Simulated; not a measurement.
# H2Br (doublet): wave-function methods side by side at distance Br1–H2 along a hydrogen transfer = 1.421 Å, cc-pVDZ

Aim: climb from Hartree-Fock through coupled cluster and multireference methods for H2Br (doublet) at one geometry and basis, and see what each rung misses.

Program: an electronic-structure code, Gaussian basis. Level of theory: cc-pVDZ, core rule «outside noble gas», up to 14 orbitals frozen. These are calculated values, not measurements.

The runs, in order: UHF; CCSD(T) on ROHF; CCSD(T) on UHF; BCCD(T) on ROHF; CISD; CCSDT(Q) on ROHF; CCSDT(Q) on UHF; CISDTQ; CCSDTQ on ROHF; CCSDTQ on UHF; CASSCF and MRCISD+Q, 3 electrons in 3 orbitals; CASSCF and NEVPT2, 3 electrons in 3 orbitals; CASSCF and MRCISD+Q, 9 electrons in 6 orbitals; CASSCF and NEVPT2, 9 electrons in 6 orbitals; Full CI.

1 further run of the same task is left out (for a known fault of the program).

## 1. What is computed

The geometry derives from fragments relaxed apart (PBE0/def2-TZVP) and kept rigid, so it is no stationary point. A hydrogen atom is moved between rigid fragments. No spin-orbit coupling is included. The filled d shell of Br may be among the frozen orbitals whatever the setting's name suggests; the logs give the count.

3 atoms, charge 0, spin multiplicity 2.

Atoms are counted from 1 here; the program's logs count them from 0.

Bond lengths: Br1–H2 1.421 Å.

Geometry (Å):

```xyz
3
charge 0, multiplicity 2
Br    0.0000    0.0000   -1.4079
H     0.0000    0.0000    0.0127
H     0.0000    0.0000    1.3951
```

In the tables R marks a restricted open-shell determinant and U an unrestricted one; 'pair' is the active space of 3 electrons in 3 orbitals; 'valence' is the active space of 9 electrons in 6 orbitals; energies count from the table's Hartree-Fock row.

## 2. UHF

The input, in.yaml:

```yaml
crystal:
  periodic: [false, false, false]
  atoms:
    - {symbol: Br, position_ang: [0.000000, 0.000000, -1.407867]}
    - {symbol: H, position_ang: [0.000000, 0.000000, 0.012733]}
    - {symbol: H, position_ang: [0.000000, 0.000000, 1.395133]}
basis:
  gaussian: {orbitals: cc-pVDZ}
magnetization: {spin_polarized: true, initial_magnetization: 1}
hamiltonian: {xc: hf}
output: {orbitals: {seedname: orbitals}}
```

Command:

```console
$ dft run in.yaml --threads 1 --pin off --events-out ev --progress --plain --max-ram 4096MiB --backend cpu
```

Output:

```text
Functional definition: HF
  name "HF"
  cite "Fock, Z. Phys. 61, 126 (1930) doi:10.1007/BF01340294"
  parent pbe
  exchange = exact_x
  correlation = 0
407 factors; integrals over basis functions are off by at most 1.7e-3 eV
mean field evaluation 1: about -70026.4138 eV, gradient 8.4e0 eV
mean field evaluation 2: about -70026.4147 eV, gradient 8.4e0 eV
mean field evaluation 4: about -70027.3568 eV, gradient 1.5e0 eV
mean field evaluation 8: about -70027.3994 eV, gradient 2.9e-3 eV
mean field -70027.39936318 eV, -2573.4594603206 hartree, gradient 2.1e-5 eV, S^2 0.757741; 0 other end points of the search recorded, 0 dependent functions left out
reference -70027.39936318 eV, -2573.4594603206 hartree; 19, 18 occupied and 18, 19 virtual orbitals, 407 factors
Total energy: -70027.39936318 eV, -2573.4594603206 hartree
```

It took 0.43 s on 1 thread of AMD EPYC 7R13, shared host.

From the report: ⟨S²⟩ of the determinant 0.758 (pure doublet: 0.75).

## 3. CCSD(T) on ROHF

Edit in.yaml of step 2 so:

```diff
@@ -8,4 +8,3 @@
   gaussian: {orbitals: cc-pVDZ}
-magnetization: {spin_polarized: true, initial_magnetization: 1}
-hamiltonian: {xc: hf}
-output: {orbitals: {seedname: orbitals}}
+magnetization: {spin_polarized: false, initial_magnetization: 1}
+correlation: {method: ccsd_t, electrons: outside_noble_gas}
```

Launched as before.

Output (excerpt; [...] marks lines left out):

```text
Functional definition: HF
  name "HF"
  cite "Fock, Z. Phys. 61, 126 (1930) doi:10.1007/BF01340294"
  parent pbe
[...]
407 factors; integrals over basis functions are off by at most 1.7e-3 eV
[...]
mean field -70027.36036701 eV, -2573.4580272379 hartree, gradient 9.5e-7 eV, S^2 0.750000; 0 other end points of the search recorded, 0 dependent functions left out
14 core orbitals not correlated: weight in the atoms' cores, before any rotation towards them, 1.000 or more for the frozen orbitals, at most 0.000 for the correlated occupied ones
reference -70027.36036701 eV, -2573.4580272379 hartree; 5, 4 occupied and 18, 19 virtual orbitals, 407 factors
second order -3.52210015 eV of doubles, -0.01776300 eV of singles
cycle   1  -3.87287893 eV  change   -3.3e-1 eV  update   3.8e-2
[...]
cycle   9  -3.98345408 eV  change   -1.3e-6 eV  update   8.7e-6
perturbative correction -0.06132316 eV, -0.0022535844 hartree
Total energy: -70031.40514425 eV, -2573.6066700598 hartree
```

It took 1.1 s on 1 thread of AMD EPYC 7R13, shared host.

From the report: correlation -4.0448 eV; T1 0.015; largest double amplitude 0.05.

## 4. CCSD(T) on UHF

Edit in.yaml of step 3 so:

```diff
@@ -8,3 +8,3 @@
   gaussian: {orbitals: cc-pVDZ}
-magnetization: {spin_polarized: false, initial_magnetization: 1}
+magnetization: {spin_polarized: true, initial_magnetization: 1}
 correlation: {method: ccsd_t, electrons: outside_noble_gas}
```

The command is unchanged.

Output (excerpt; [...] marks lines left out):

```text
Functional definition: HF
  name "HF"
  cite "Fock, Z. Phys. 61, 126 (1930) doi:10.1007/BF01340294"
  parent pbe
[...]
407 factors; integrals over basis functions are off by at most 1.7e-3 eV
[...]
mean field -70027.39936318 eV, -2573.4594603206 hartree, gradient 3.6e-6 eV, S^2 0.757741; 0 other end points of the search recorded, 0 dependent functions left out
14 core orbitals not correlated: weight in the atoms' cores, before any rotation towards them, 1.000 or more for the frozen orbitals, at most 0.000 for the correlated occupied ones
reference -70027.39936318 eV, -2573.4594603206 hartree; 5, 4 occupied and 18, 19 virtual orbitals, 407 factors
second order -3.50612827 eV of doubles, -0.00000000 eV of singles
cycle   1  -3.83876591 eV  change   -3.3e-1 eV  update   3.7e-2
[...]
cycle   9  -3.94532348 eV  change    1.8e-6 eV  update   8.4e-6
perturbative correction -0.06071161 eV, -0.0022311104 hartree
Total energy: -70031.40539826 eV, -2573.6066793946 hartree
```

Run time: 1.1 s. Hardware: 1 thread of AMD EPYC 7R13, shared host.

From the report: ⟨S²⟩ of the determinant 0.758 (pure doublet: 0.75); correlation -4.0060 eV; T1 0.009; largest double amplitude 0.05.

## 5. BCCD(T) on ROHF

Edit in.yaml of step 4 so:

```diff
@@ -8,3 +8,3 @@
   gaussian: {orbitals: cc-pVDZ}
-magnetization: {spin_polarized: true, initial_magnetization: 1}
-correlation: {method: ccsd_t, electrons: outside_noble_gas}
+magnetization: {spin_polarized: false, initial_magnetization: 1}
+correlation: {method: bccd_t, electrons: outside_noble_gas}
```

The command is unchanged.

Output (excerpt; [...] marks lines left out):

```text
Functional definition: HF
  name "HF"
  cite "Fock, Z. Phys. 61, 126 (1930) doi:10.1007/BF01340294"
  parent pbe
[...]
407 factors; integrals over basis functions are off by at most 1.7e-3 eV
[...]
mean field -70027.36036701 eV, -2573.4580272379 hartree, gradient 9.5e-7 eV, S^2 0.750000; 0 other end points of the search recorded, 0 dependent functions left out
14 core orbitals not correlated: weight in the atoms' cores, before any rotation towards them, 1.000 or more for the frozen orbitals, at most 0.000 for the correlated occupied ones
reference -70027.36036701 eV, -2573.4580272379 hartree; 5, 4 occupied and 18, 19 virtual orbitals, 407 factors
second order -3.52210015 eV of doubles, -0.01776300 eV of singles
cycle   1  -3.88169267 eV  change   -3.4e-1 eV  update   3.9e-2
[...]
cycle   9  -3.98271203 eV  change   -6.9e-6 eV  update   1.1e-5
perturbative correction -0.06213673 eV, -0.0022834825 hartree
Total energy: -70031.40521576 eV, -2573.6066726880 hartree
```

It took 1.2 s on 1 thread of AMD EPYC 7R13, shared host.

From the report: correlation -4.0448 eV; largest double amplitude 0.05.

## 6. CISD

Edit in.yaml of step 5 so:

```diff
@@ -9,2 +9,2 @@
 magnetization: {spin_polarized: false, initial_magnetization: 1}
-correlation: {method: bccd_t, electrons: outside_noble_gas}
+correlation: {active_space: {ras: {orbitals: [4, 1, 18], electrons: 9, max_holes: 2, max_particles: 2}, fixed_orbitals: true}}
```

Same command.

Output:

```text
Functional definition: HF
  name "HF"
  cite "Fock, Z. Phys. 61, 126 (1930) doi:10.1007/BF01340294"
  parent pbe
  exchange = exact_x
  correlation = 0
407 factors; integrals over basis functions are off by at most 1.7e-3 eV
mean field evaluation 1: about -70026.4240 eV, gradient 1.0e1 eV
mean field evaluation 2: about -70026.4248 eV, gradient 1.0e1 eV
mean field evaluation 4: about -70027.3386 eV, gradient 1.5e0 eV
mean field evaluation 8: about -70027.3604 eV, gradient 4.5e-4 eV
mean field -70027.36036701 eV, -2573.4580272379 hartree, gradient 9.5e-7 eV, S^2 0.750000; 0 other end points of the search recorded, 0 dependent functions left out
reference -70027.36036701 eV, -2573.4580272379 hartree; 19, 18 occupied and 18, 19 virtual orbitals, 407 factors
state -70031.18172475 eV, -2573.5984595445 hartree
Total energy: -70031.18172475 eV, -2573.5984595445 hartree
```

Wall time 1.6 s (1 thread of AMD EPYC 7R13, shared host).

From the report: 3,800 determinants.

## 7. CCSDT(Q) on ROHF

Edit in.yaml of step 6 so:

```diff
@@ -9,2 +9,2 @@
 magnetization: {spin_polarized: false, initial_magnetization: 1}
-correlation: {active_space: {ras: {orbitals: [4, 1, 18], electrons: 9, max_holes: 2, max_particles: 2}, fixed_orbitals: true}}
+correlation: {method: ccsdt_q, electrons: outside_noble_gas}
```

The command is unchanged.

Output (excerpt; [...] marks lines left out):

```text
Functional definition: HF
  name "HF"
  cite "Fock, Z. Phys. 61, 126 (1930) doi:10.1007/BF01340294"
  parent pbe
[...]
657 factors; integrals over basis functions are off by at most 1.7e-7 eV
[...]
mean field -70027.36038560 eV, -2573.4580279212 hartree, gradient 2.9e-6 eV, S^2 0.750000; 0 other end points of the search recorded, 0 dependent functions left out
14 core orbitals not correlated: weight in the atoms' cores, before any rotation towards them, 1.000 or more for the frozen orbitals, at most 0.000 for the correlated occupied ones
reference -70027.36038560 eV, -2573.4580279212 hartree; 5, 4 occupied and 18, 19 virtual orbitals, 657 factors
second order -3.52210600 eV of doubles, -0.01776305 eV of singles
cycle   1  -3.87288066 eV  change   -3.3e-1 eV  update   4.3e-2
[...]
cycle  13  -4.05220125 eV  change   -5.9e-7 eV  update   3.5e-7
perturbative correction -0.00631934 eV, -0.0002322315 hartree
Total energy: -70031.41890619 eV, -2573.6071758018 hartree
```

Run time: 11 s. Hardware: 1 thread of AMD EPYC 7R13, shared host.

From the report: correlation -4.0585 eV; T1 0.016; largest double amplitude 0.06.

## 8. CCSDT(Q) on UHF

Edit in.yaml of step 7 so:

```diff
@@ -8,3 +8,3 @@
   gaussian: {orbitals: cc-pVDZ}
-magnetization: {spin_polarized: false, initial_magnetization: 1}
+magnetization: {spin_polarized: true, initial_magnetization: 1}
 correlation: {method: ccsdt_q, electrons: outside_noble_gas}
```

The command is unchanged.

Output (excerpt; [...] marks lines left out):

```text
Functional definition: HF
  name "HF"
  cite "Fock, Z. Phys. 61, 126 (1930) doi:10.1007/BF01340294"
  parent pbe
[...]
657 factors; integrals over basis functions are off by at most 1.7e-7 eV
[...]
mean field -70027.39938180 eV, -2573.4594610049 hartree, gradient 8.4e-6 eV, S^2 0.757741; 0 other end points of the search recorded, 0 dependent functions left out
14 core orbitals not correlated: weight in the atoms' cores, before any rotation towards them, 1.000 or more for the frozen orbitals, at most 0.000 for the correlated occupied ones
reference -70027.39938180 eV, -2573.4594610049 hartree; 5, 4 occupied and 18, 19 virtual orbitals, 657 factors
second order -3.50613413 eV of doubles, -0.00000000 eV of singles
cycle   1  -3.83876769 eV  change   -3.3e-1 eV  update   4.2e-2
[...]
cycle  13  -4.01333716 eV  change   -4.2e-7 eV  update   3.8e-7
perturbative correction -0.00628687 eV, -0.0002310382 hartree
Total energy: -70031.41900582 eV, -2573.6071794632 hartree
```

Run time: 6 s. Hardware: 1 thread of AMD EPYC 7R13, shared host.

From the report: ⟨S²⟩ of the determinant 0.758 (pure doublet: 0.75); correlation -4.0196 eV; T1 0.009; largest double amplitude 0.06.

## 9. CISDTQ

Edit in.yaml of step 8 so:

```diff
@@ -8,3 +8,3 @@
   gaussian: {orbitals: cc-pVDZ}
-magnetization: {spin_polarized: true, initial_magnetization: 1}
-correlation: {method: ccsdt_q, electrons: outside_noble_gas}
+magnetization: {spin_polarized: false, initial_magnetization: 1}
+correlation: {active_space: {ras: {orbitals: [4, 1, 18], electrons: 9, max_holes: 4, max_particles: 4}, fixed_orbitals: true}}
```

Command:

```console
$ dft run in.yaml --threads 2 --pin off --events-out ev --progress --plain --max-ram 24576MiB --backend cuda --devices 0, --max-vram 18GiB
```

Output:

```text
Functional definition: HF
  name "HF"
  cite "Fock, Z. Phys. 61, 126 (1930) doi:10.1007/BF01340294"
  parent pbe
  exchange = exact_x
  correlation = 0
407 factors; integrals over basis functions are off by at most 1.7e-3 eV
mean field evaluation 1: about -70026.4240 eV, gradient 1.0e1 eV
mean field evaluation 2: about -70026.4248 eV, gradient 1.0e1 eV
mean field evaluation 4: about -70027.3386 eV, gradient 1.5e0 eV
mean field evaluation 8: about -70027.3604 eV, gradient 4.5e-4 eV
mean field -70027.36036701 eV, -2573.4580272379 hartree, gradient 9.5e-7 eV, S^2 0.750000; 0 other end points of the search recorded, 0 dependent functions left out
reference -70027.36036701 eV, -2573.4580272379 hartree; 19, 18 occupied and 18, 19 virtual orbitals, 407 factors
state -70031.41398843 eV, -2573.6069950774 hartree
Total energy: -70031.41398843 eV, -2573.6069950774 hartree
```

It took 12 s on 1 × H100 (card shared with other runs) with 2 threads of AMD EPYC 7R13, shared host; peak host memory 0.79 GiB.

From the report: 937,310 determinants.

## 10. CCSDTQ on ROHF

Edit in.yaml of step 9 so:

```diff
@@ -9,2 +9,2 @@
 magnetization: {spin_polarized: false, initial_magnetization: 1}
-correlation: {active_space: {ras: {orbitals: [4, 1, 18], electrons: 9, max_holes: 4, max_particles: 4}, fixed_orbitals: true}}
+correlation: {method: ccsdtq, electrons: outside_noble_gas}
```

Launched as before.

Output (excerpt; [...] marks lines left out):

```text
Functional definition: HF
  name "HF"
  cite "Fock, Z. Phys. 61, 126 (1930) doi:10.1007/BF01340294"
  parent pbe
[...]
657 factors; integrals over basis functions are off by at most 1.7e-7 eV
[...]
mean field -70027.36038560 eV, -2573.4580279212 hartree, gradient 2.9e-6 eV, S^2 0.750000; 0 other end points of the search recorded, 0 dependent functions left out
14 core orbitals not correlated: weight in the atoms' cores, before any rotation towards them, 1.000 or more for the frozen orbitals, at most 0.000 for the correlated occupied ones
reference -70027.36038560 eV, -2573.4580279212 hartree; 5, 4 occupied and 18, 19 virtual orbitals, 657 factors
second order -3.52210600 eV of doubles, -0.01776305 eV of singles
cycle   1  -3.87288163 eV  change   -3.3e-1 eV  update   4.3e-2
[...]
cycle  13  -4.05890247 eV  change   -4.3e-7 eV  update   8.2e-7
Total energy: -70031.41928807 eV, -2573.6071898358 hartree
```

Wall time 24 s (1 × H100 (card shared with other runs) with 2 threads of AMD EPYC 7R13, shared host); peak host memory 0.83 GiB.

From the report: correlation -4.0589 eV; T1 0.016; largest double amplitude 0.06.

## 11. CCSDTQ on UHF

Edit in.yaml of step 10 so:

```diff
@@ -8,3 +8,3 @@
   gaussian: {orbitals: cc-pVDZ}
-magnetization: {spin_polarized: false, initial_magnetization: 1}
+magnetization: {spin_polarized: true, initial_magnetization: 1}
 correlation: {method: ccsdtq, electrons: outside_noble_gas}
```

Same command.

Output (excerpt; [...] marks lines left out):

```text
Functional definition: HF
  name "HF"
  cite "Fock, Z. Phys. 61, 126 (1930) doi:10.1007/BF01340294"
  parent pbe
[...]
657 factors; integrals over basis functions are off by at most 1.7e-7 eV
[...]
mean field -70027.39938180 eV, -2573.4594610049 hartree, gradient 8.4e-6 eV, S^2 0.757741; 0 other end points of the search recorded, 0 dependent functions left out
14 core orbitals not correlated: weight in the atoms' cores, before any rotation towards them, 1.000 or more for the frozen orbitals, at most 0.000 for the correlated occupied ones
reference -70027.39938180 eV, -2573.4594610049 hartree; 5, 4 occupied and 18, 19 virtual orbitals, 657 factors
second order -3.50613413 eV of doubles, -0.00000000 eV of singles
cycle   1  -3.83876864 eV  change   -3.3e-1 eV  update   4.2e-2
[...]
cycle  13  -4.01999029 eV  change   -1.7e-7 eV  update   8.4e-7
Total energy: -70031.41937209 eV, -2573.6071929232 hartree
```

Run time: 15 s. Hardware: 1 × H100 (card shared with other runs) with 2 threads of AMD EPYC 7R13, shared host; peak host memory 0.83 GiB.

From the report: ⟨S²⟩ of the determinant 0.758 (pure doublet: 0.75); correlation -4.0200 eV; T1 0.009; largest double amplitude 0.06.

## 12. CASSCF and MRCISD+Q, 3 electrons in 3 orbitals

Edit in.yaml of step 11 so:

```diff
@@ -8,3 +8,3 @@
   gaussian: {orbitals: cc-pVDZ}
-magnetization: {spin_polarized: true, initial_magnetization: 1}
-correlation: {method: ccsdtq, electrons: outside_noble_gas}
+magnetization: {spin_polarized: false, initial_magnetization: 1}
+correlation: {method: fic_mrcisd_q, electrons: outside_noble_gas, active_space: {window: {electrons: 3, orbitals: 3}}}
```

Command:

```console
$ dft run in.yaml --threads 1 --pin off --events-out ev --progress --plain --max-ram 4096MiB --backend cpu
```

Output (excerpt; [...] marks lines left out):

```text
Functional definition: HF
  name "HF"
  cite "Fock, Z. Phys. 61, 126 (1930) doi:10.1007/BF01340294"
  parent pbe
[...]
407 factors; integrals over basis functions are off by at most 1.7e-3 eV
[...]
mean field -70027.36036701 eV, -2573.4580272379 hartree, gradient 9.5e-7 eV, S^2 0.750000; 0 other end points of the search recorded, 0 dependent functions left out
reference -70027.36036701 eV, -2573.4580272379 hartree; 19, 18 occupied and 18, 19 virtual orbitals, 407 factors
state -70027.82858683 eV, -2573.4752339989 hartree
contracted CI cycle   1: correlation 0.00000000 eV, 0.0000000000 hartree, residual 1.49e1 eV
contracted CI cycle   2: correlation -3.33148964 eV, -0.1224299860 hartree, residual 2.04e0 eV
contracted CI cycle   3: correlation -3.39817968 eV, -0.1248807998 hartree, residual 5.14e-1 eV
contracted CI cycle   4: correlation -3.40272340 eV, -0.1250477785 hartree, residual 1.43e-1 eV
[...]
contracted CI cycle   5: correlation -3.64790115 eV, -0.1340578946 hartree, residual 8.47e-2 eV
contracted CI cycle   6: correlation -3.64805377 eV, -0.1340635034 hartree, residual 2.51e-2 eV
contracted CI cycle   7: correlation -3.64806622 eV, -0.1340639608 hartree, residual 8.22e-3 eV
contracted CI cycle   8: correlation -3.64806754 eV, -0.1340640094 hartree, residual 2.75e-3 eV
contracted CI cycle   9: correlation -3.64806768 eV, -0.1340640145 hartree, residual 7.88e-4 eV
state -70027.54323309 eV, -2573.4647474423 hartree; corrected -70031.42340669 eV, -2573.6073411921 hartree
state -70027.54323309 eV, -2573.4647474423 hartree; corrected -70031.42340669 eV, -2573.6073411921 hartree
the orbitals are reached from a further start. From the first start the search ends at -70027.82857875 eV, -2573.4752337021 hartree
WARN: the results are in doubt because another end's mean lies 0.285 eV lower, and its corrected mean 0.003 eV higher
Total energy: -70031.42340669 eV, -2573.6073411921 hartree
In doubt: another end's mean lies 0.285 eV lower, and its corrected mean 0.003 eV higher
```

Wall time 2.1 s (1 thread of AMD EPYC 7R13, shared host).

From the report: 4 determinants; active occupations 1.99, 1.00, 0.01. Mind the lines of doubt at the end of the log.

## 13. CASSCF and NEVPT2, 3 electrons in 3 orbitals

Edit in.yaml of step 12 so:

```diff
@@ -9,2 +9,2 @@
 magnetization: {spin_polarized: false, initial_magnetization: 1}
-correlation: {method: fic_mrcisd_q, electrons: outside_noble_gas, active_space: {window: {electrons: 3, orbitals: 3}}}
+correlation: {method: sc_nevpt2, electrons: outside_noble_gas, active_space: {window: {electrons: 3, orbitals: 3}}}
```

Same command.

Output (excerpt; [...] marks lines left out):

```text
Functional definition: HF
  name "HF"
  cite "Fock, Z. Phys. 61, 126 (1930) doi:10.1007/BF01340294"
  parent pbe
[...]
407 factors; integrals over basis functions are off by at most 1.7e-3 eV
[...]
mean field -70027.36036701 eV, -2573.4580272379 hartree, gradient 9.5e-7 eV, S^2 0.750000; 0 other end points of the search recorded, 0 dependent functions left out
reference -70027.36036701 eV, -2573.4580272379 hartree; 19, 18 occupied and 18, 19 virtual orbitals, 407 factors
state -70027.82858683 eV, -2573.4752339989 hartree
state -70027.82858683 eV, -2573.4752339989 hartree; corrected -70030.94378795 eV, -2573.5897155286 hartree
state -70027.54323309 eV, -2573.4647474423 hartree
state -70027.54323309 eV, -2573.4647474423 hartree; corrected -70030.84491661 eV, -2573.5860820740 hartree
state -70027.82858683 eV, -2573.4752339989 hartree; corrected -70030.94378795 eV, -2573.5897155286 hartree
Total energy: -70030.94378795 eV, -2573.5897155286 hartree
```

Run time: 1.2 s. Hardware: 1 thread of AMD EPYC 7R13, shared host.

From the report: 9 determinants; active occupations 1.97, 1.00, 0.03.

(Continued in part 2 of 2.)
